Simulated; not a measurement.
# Zr2N: convergence and cost

This session on Zr2N sets out to sweep the length of the Broyden history, then see how the mixing preconditioner moves the results.

Method: DFT r2SCAN, scalar-relativistic, plane waves, PAW.

2 further runs of the same task are left out: 1 that didn't finish, 1 set aside as unsound or not needed. Runs told in other sessions of the task aren't counted.

### Step 1. The system as given

Symmetry: P4_2/mnm, No. 136, tetragonal system. Conventional cell: a = 5.413 Å, b = 5.413 Å, c = 3.308 Å, α = 90.00°, β = 90.00°, γ = 90.00°. Zr (site symmetry m2m) has 3 N at 2.27 Å in its first shell of neighbours. N (site symmetry mmm) is surrounded by 6 Zr at 2.27 Å.

Coordinates:

```cif
data_structure
_symmetry_space_group_name_H-M 'P 1'
_symmetry_Int_Tables_number 1
_cell_length_a 5.4130
_cell_length_b 5.4130
_cell_length_c 3.3078
_cell_angle_alpha 90.000
_cell_angle_beta 90.000
_cell_angle_gamma 90.000
_cell_volume 96.92
loop_
_atom_site_label
_atom_site_type_symbol
_atom_site_fract_x
_atom_site_fract_y
_atom_site_fract_z
_atom_site_occupancy
Zr1 Zr 0.29613 0.29613 0.00000 1
Zr2 Zr 0.70387 0.70387 0.00000 1
Zr3 Zr 0.79613 0.20387 0.50000 1
Zr4 Zr 0.20387 0.79613 0.50000 1
N1 N 0.00000 0.00000 0.00000 1
N2 N 0.50000 0.50000 0.50000 1
```

The structure comes from the Materials Project (structure only); it is used as listed.

### Step 2. The base run, which the others are set against

input.yaml reads:

```yaml
crystal:
  lattice:
    - [5.41300273, 0.0, 0.0]
    - [0.0, 5.41300273, 0.0]
    - [0.0, 0.0, 3.30778919]
  atoms:
    - { symbol: Zr, position: [0.29612546, 0.29612546, 0.0] }
    - { symbol: Zr, position: [0.70387454, 0.70387454, 0.0] }
    - { symbol: Zr, position: [0.79612546, 0.20387454, 0.5] }
    - { symbol: Zr, position: [0.20387454, 0.79612546, 0.5] }
    - { symbol: "N", position: [0.0, 0.0, 0.0] }
    - { symbol: "N", position: [0.5, 0.5, 0.5] }
basis:
  ecutwfc: 500
kpoints:
  mp_grid: { grid: [8, 8, 10] }
hamiltonian:
  xc: r2scan
scf:
  occupations: { method: gaussian, width: 0.1 }
output:
  forces: true
  stress: true
  eigenvalues: true
  populations: true
```

Its results, from an earlier run: -2926.3423 eV/atom at zero smearing, pressure -0.20 GPa, largest force 0.040 eV/Å, no gap on the mesh, in 8 SCF cycles and 21 s.

### Step 3. Length of the Broyden history set to 1

Changes to input.yaml since step 2:

```diff
@@ -20,2 +20,6 @@
   occupations: { method: gaussian, width: 0.1 }
+  mixing: { ndim: 1, algorithm: broyden }
+  max_iter: 120
+  lower_state_search: "off"
+  initial_density: { chi_scale: 0, normalization: atom }
 output:
@@ -24,2 +28 @@
   eigenvalues: true
-  populations: true
```

Run with:

```
$ dft run input.yaml --threads 1 --pin off --max-ram 2560MiB --backend cpu --events-out ev --progress --plain --runs-dir out
```

Output (excerpt; [...] marks lines left out):

```text
Warning: RAYON_NUM_THREADS=1 ignored (pool sized by the plan → 1); use --threads N
[...]
Pseudopotentials: kind: paw
Pseudopotential: Zr, paw, valence charge 12, recommended cutoff 500 eV (meta_gga), Zr.paw
Pseudopotential: N, paw, valence charge 5, recommended cutoff 500 eV (meta_gga), N.paw
Functional definition: r2SCAN
[...]
Crystal: 6 atoms, lattice volume = 96.920 Å³
Basis set: ecut = 500 eV, 2457 PW (Γ), exchange–correlation on 160×160×100 points (64 copies of the dense FFT grid, shifted against one another)
Bands: 35, of which v1, the nominal top of the filled ones, is band 29 counted from 1 (28 counted from 0)
Symmetry: 16 space group operations
Space group: P42/mnm (ITA 136), of the structure as read, at distance tolerance 4.6e-5 Å
k-points: 90 of 640
[...]
SCF iter   1: F=-17547.244174 eV  HF=-17561.986913 eV  |F-HF|=1.47e1  |Δ(HF+E_count)|=         —  Δρ=1.10e-1  dr2=1.78e1  dr2_τ=1.53e0  ethr=3.10e-3  ⟨swp⟩=5.0  Hψ=13058  notcnv=0
[...]
SCF iter  14: F=-17558.058989 eV  HF=-17558.058989 eV  |F-HF|=3.02e-8  |Δ(HF+E_count)|=   9.29e-8  Δρ=8.96e-6  dr2=4.24e-8  dr2_τ=3.44e-9  ethr=1.72e-10  ⟨swp⟩=11.3  Hψ=12752  notcnv=0
[...]
SCF converged after 14 iterations
Stability not checked: this state was not tested for a lower state beside it, because the mixer in use, unlike msr1, does not test its closes by its own steps (another_mixer; see scf.mixing.algorithm and scf.lower_state_search)
Free energy (F): -17558.058989 eV
[...]
E sigma→0 (E₀):  -17558.053534 eV
Entropy (-TS):   -0.010911 eV (-1.819 meV/atom)
Fermi energy:    15.001825 eV
[...]
--- Forces (eV/Å), atoms counted from 1 ---
  atom   1  Zr     0.02827303     0.02827303     0.00000000
  atom   2  Zr    -0.02827303    -0.02827303     0.00000000
  atom   3  Zr     0.02827303    -0.02827303     0.00000000
  atom   4  Zr    -0.02827303     0.02827303     0.00000000
  atom   5  N      0.00000000     0.00000000     0.00000000
  atom   6  N      0.00000000     0.00000000     0.00000000
[...]
--- Stress (GPa, compression-positive) ---
        0.033245       0.000000       0.000000
        0.000000       0.033245       0.000000
        0.000000       0.000000      -0.679949
  P = ⅓ Tr σ = -0.2045 GPa (-2.045 kbar)
--- Band table (eV; the first three rows and the last of 90) ---
[...]
```

It took 27 s on 1 thread of Intel Xeon 6975P-C (Granite Rapids), shared host; peak memory 0.71 GiB.

Result: -2926.3423 eV/atom at zero smearing, pressure -0.20 GPa, largest force 0.040 eV/Å and no gap on the mesh.

### Step 4. Length of the Broyden history set to 5

Changes to input.yaml since step 3:

```diff
@@ -20,3 +20,3 @@
   occupations: { method: gaussian, width: 0.1 }
-  mixing: { ndim: 1, algorithm: broyden }
+  mixing: { ndim: 5, algorithm: broyden }
   max_iter: 120
```

Run with:

```
$ dft run input.yaml --threads 1 --pin off --max-ram 2560MiB --backend cpu --events-out ev --progress --plain --runs-dir out
```

Output (excerpt; [...] marks lines left out):

```text
Warning: RAYON_NUM_THREADS=1 ignored (pool sized by the plan → 1); use --threads N
[...]
[... 4 set-up lines as earlier in the session ...]
[...]
Crystal: 6 atoms, lattice volume = 96.920 Å³
Basis set: ecut = 500 eV, 2457 PW (Γ), exchange–correlation on 160×160×100 points (64 copies of the dense FFT grid, shifted against one another)
Bands: 35, of which v1, the nominal top of the filled ones, is band 29 counted from 1 (28 counted from 0)
[... 2 set-up lines as earlier in the session ...]
k-points: 90 of 640
[...]
SCF converged after 10 iterations
Stability not checked: this state was not tested for a lower state beside it, because the mixer in use, unlike msr1, does not test its closes by its own steps (another_mixer; see scf.mixing.algorithm and scf.lower_state_search)
Free energy (F): -17558.058989 eV
[...]
E sigma→0 (E₀):  -17558.053533 eV
Entropy (-TS):   -0.010912 eV (-1.819 meV/atom)
Fermi energy:    15.001829 eV
[...]
--- Forces (eV/Å), atoms counted from 1 ---
  atom   1  Zr     0.02827378     0.02827378     0.00000000
  atom   2  Zr    -0.02827378    -0.02827378     0.00000000
  atom   3  Zr     0.02827378    -0.02827378     0.00000000
  atom   4  Zr    -0.02827378     0.02827378     0.00000000
  atom   5  N      0.00000000    -0.00000000     0.00000000
  atom   6  N      0.00000000     0.00000000     0.00000000
[...]
--- Stress (GPa, compression-positive) ---
        0.032871       0.000000       0.000000
        0.000000       0.032871       0.000000
        0.000000       0.000000      -0.680440
  P = ⅓ Tr σ = -0.2049 GPa (-2.049 kbar)
--- Band table (eV; the first three rows and the last of 90) ---
[...]
```

It took 24 s on 1 thread of Intel Xeon 6975P-C (Granite Rapids), shared host; peak memory 0.7 GiB.

Result: -2926.3423 eV/atom at zero smearing, pressure -0.20 GPa, largest force 0.040 eV/Å and no gap on the mesh.

### Step 5. Length of the Broyden history set to 8

Changes to input.yaml since step 4:

```diff
@@ -20,3 +20,3 @@
   occupations: { method: gaussian, width: 0.1 }
-  mixing: { ndim: 5, algorithm: broyden }
+  mixing: { ndim: 8, algorithm: broyden }
   max_iter: 120
```

Run with:

```
$ dft run input.yaml --threads 1 --pin off --max-ram 2560MiB --backend cpu --events-out ev --progress --plain --runs-dir out
```

Output (excerpt; [...] marks lines left out):

```text
Warning: RAYON_NUM_THREADS=1 ignored (pool sized by the plan → 1); use --threads N
[...]
[... 4 set-up lines as earlier in the session ...]
[...]
Crystal: 6 atoms, lattice volume = 96.920 Å³
Basis set: ecut = 500 eV, 2457 PW (Γ), exchange–correlation on 160×160×100 points (64 copies of the dense FFT grid, shifted against one another)
Bands: 35, of which v1, the nominal top of the filled ones, is band 29 counted from 1 (28 counted from 0)
[... 2 set-up lines as earlier in the session ...]
k-points: 90 of 640
[...]
SCF converged after 10 iterations
Stability not checked: this state was not tested for a lower state beside it, because the mixer in use, unlike msr1, does not test its closes by its own steps (another_mixer; see scf.mixing.algorithm and scf.lower_state_search)
Free energy (F): -17558.058989 eV
[...]
E sigma→0 (E₀):  -17558.053533 eV
Entropy (-TS):   -0.010911 eV (-1.819 meV/atom)
Fermi energy:    15.001809 eV
[...]
--- Forces (eV/Å), atoms counted from 1 ---
  atom   1  Zr     0.02826983     0.02826983     0.00000000
  atom   2  Zr    -0.02826983    -0.02826983     0.00000000
  atom   3  Zr     0.02826983    -0.02826983     0.00000000
  atom   4  Zr    -0.02826983     0.02826983     0.00000000
  atom   5  N      0.00000000    -0.00000000     0.00000000
  atom   6  N      0.00000000    -0.00000000     0.00000000
[...]
--- Stress (GPa, compression-positive) ---
        0.032786       0.000000       0.000000
        0.000000       0.032786       0.000000
        0.000000       0.000000      -0.680468
  P = ⅓ Tr σ = -0.2050 GPa (-2.050 kbar)
--- Band table (eV; the first three rows and the last of 90) ---
[...]
```

It took 23 s on 1 thread of Intel Xeon 6975P-C (Granite Rapids), shared host; peak memory 0.72 GiB.

This run gives -2926.3423 eV/atom at zero smearing, pressure -0.20 GPa, largest force 0.040 eV/Å and no gap on the mesh.

### Step 6. Length of the Broyden history set to 16

Changes to input.yaml since step 5:

```diff
@@ -20,3 +20,3 @@
   occupations: { method: gaussian, width: 0.1 }
-  mixing: { ndim: 8, algorithm: broyden }
+  mixing: { ndim: 16, algorithm: broyden }
   max_iter: 120
```

Run with:

```
$ dft run input.yaml --threads 1 --pin off --max-ram 2560MiB --backend cpu --events-out ev --progress --plain --runs-dir out
```

Output (excerpt; [...] marks lines left out):

```text
Warning: RAYON_NUM_THREADS=1 ignored (pool sized by the plan → 1); use --threads N
[...]
[... 4 set-up lines as earlier in the session ...]
[...]
Crystal: 6 atoms, lattice volume = 96.920 Å³
Basis set: ecut = 500 eV, 2457 PW (Γ), exchange–correlation on 160×160×100 points (64 copies of the dense FFT grid, shifted against one another)
Bands: 35, of which v1, the nominal top of the filled ones, is band 29 counted from 1 (28 counted from 0)
[... 2 set-up lines as earlier in the session ...]
k-points: 90 of 640
[...]
SCF converged after 10 iterations
Stability not checked: this state was not tested for a lower state beside it, because the mixer in use, unlike msr1, does not test its closes by its own steps (another_mixer; see scf.mixing.algorithm and scf.lower_state_search)
Free energy (F): -17558.058989 eV
[...]
E sigma→0 (E₀):  -17558.053533 eV
Entropy (-TS):   -0.010911 eV (-1.819 meV/atom)
Fermi energy:    15.001809 eV
[...]
--- Forces (eV/Å), atoms counted from 1 ---
  atom   1  Zr     0.02826983     0.02826983     0.00000000
  atom   2  Zr    -0.02826983    -0.02826983     0.00000000
  atom   3  Zr     0.02826983    -0.02826983     0.00000000
  atom   4  Zr    -0.02826983     0.02826983     0.00000000
  atom   5  N      0.00000000    -0.00000000     0.00000000
  atom   6  N      0.00000000    -0.00000000     0.00000000
[...]
--- Stress (GPa, compression-positive) ---
        0.032786       0.000000       0.000000
        0.000000       0.032786       0.000000
        0.000000       0.000000      -0.680468
  P = ⅓ Tr σ = -0.2050 GPa (-2.050 kbar)
--- Band table (eV; the first three rows and the last of 90) ---
[...]
```

Run time: 23 s. Hardware: 1 thread of Intel Xeon 6975P-C (Granite Rapids), shared host; peak memory 0.73 GiB.

Result: -2926.3423 eV/atom at zero smearing, pressure -0.20 GPa, largest force 0.040 eV/Å and no gap on the mesh.

(Part 1 of 2 ends here.)
